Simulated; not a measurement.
## ZrPbO3 (distorted cell): a check of forces and pressure against finite differences, step by step

Program: the program's Python interface.

Typed at the interpreter:
```pycon
>>> import dft as az
>>> import numpy as np
>>> VECTORS = np.array([
...     [4.22096, -0.05994, 0.09716],
...     [-0.05994, 4.02985, 0.08217],
...     [0.09716, 0.08217, 4.15621],
... ])
>>> SITES = [
...     ("Zr", (0.9984, 0.00457, 0.00271)),
...     ("Pb", (0.50367, 0.49437, 0.50024)),
...     ("O", (0.4968, 0.01061, 0.99777)),
...     ("O", (0.00791, 0.00264, 0.50218)),
...     ("O", (0.00661, 0.50678, 0.99822)),
... ]
>>> def make_crystal(cell):
...     crystal = az.Crystal(lattice=az.Lattice.of(cell))
...     for symbol, position in SITES:
...         crystal = crystal.atom(symbol, position)
...     return crystal
...
>>> def solve(crystal):
...     return (
...         crystal.calculation()
...         .functional("LDA")
...         .occupations("Fixed")
...         .basis(540, xc_grid=2)  # cutoff of the orbital basis
...         .kpoints(4, 4, 4)
...         .scf(tolerance=1e-09)
...         .forces()  # eV per angstrom
...         .stress()  # GPa
...         .run(threads=1)
...     ).report
...
>>> centre = solve(make_crystal(VECTORS))
DeckWarning: output.stress: scf.convergence.dr2_threshold = 1e-9 eV is looser than the 5e-10 eV advised for a printed stress (1e-10 eV for each atom of the cell: 5). What an SCF threshold leaves in a [...]
>>> start = make_crystal(VECTORS)
>>> # move one atom both ways along a Cartesian axis
>>> print(f"force on atom 0 along y: analytic {centre['forces_ev_ang'][0][1]:.4f} eV/A")
force on atom 0 along y: analytic 0.0165 eV/A
>>> for h in (0.004, 0.016):
...     shift = np.eye(3)[1] * h @ np.linalg.inv(VECTORS)
...     plus, minus = (solve(start.move(0, to=np.array(SITES[0][1]) + sign * shift))["lagrangian_ev"] for sign in (1, -1))
...     print(f"  step {h} A: numerical {-(plus - minus) / (2 * h):.4f} eV/A")
...
  step 0.004 A: numerical 0.0165 eV/A
  step 0.016 A: numerical 0.0168 eV/A
>>> # P = -dF/dV; the difference feels the change of the plane-wave count with the cell
>>> volume = abs(np.linalg.det(VECTORS))
>>> larger, smaller = (solve(make_crystal(VECTORS * (1 + sign * 0.005) ** (1 / 3)))["lagrangian_ev"] for sign in (1, -1))
>>> numerical = -(larger - smaller) / (0.01 * volume) * 160.21766
>>> print(f"pressure: analytic {np.trace(centre['stress_gpa']) / 3:.3f}, numerical {numerical:.3f} GPa")
pressure: analytic -2.665, numerical -2.661 GPa
```

Reading the output:
- The run is spin-unpolarised.
- Pressure is positive in compression.
- Spin-orbit coupling, which matters for elements this heavy, is left out.
- The cell is a database structure, distorted on purpose.
- Warnings are shown shortened and without file and line.
- The central difference errs as the square of the step, so the shorter step is the fairer test; what remains comes from the finite grid and the SCF threshold.
- Hardware and time: 18 s on 1 thread of AMD EPYC 9R45 96-Core Processor (Zen 5) (shared host), peak memory 0.47 GiB.
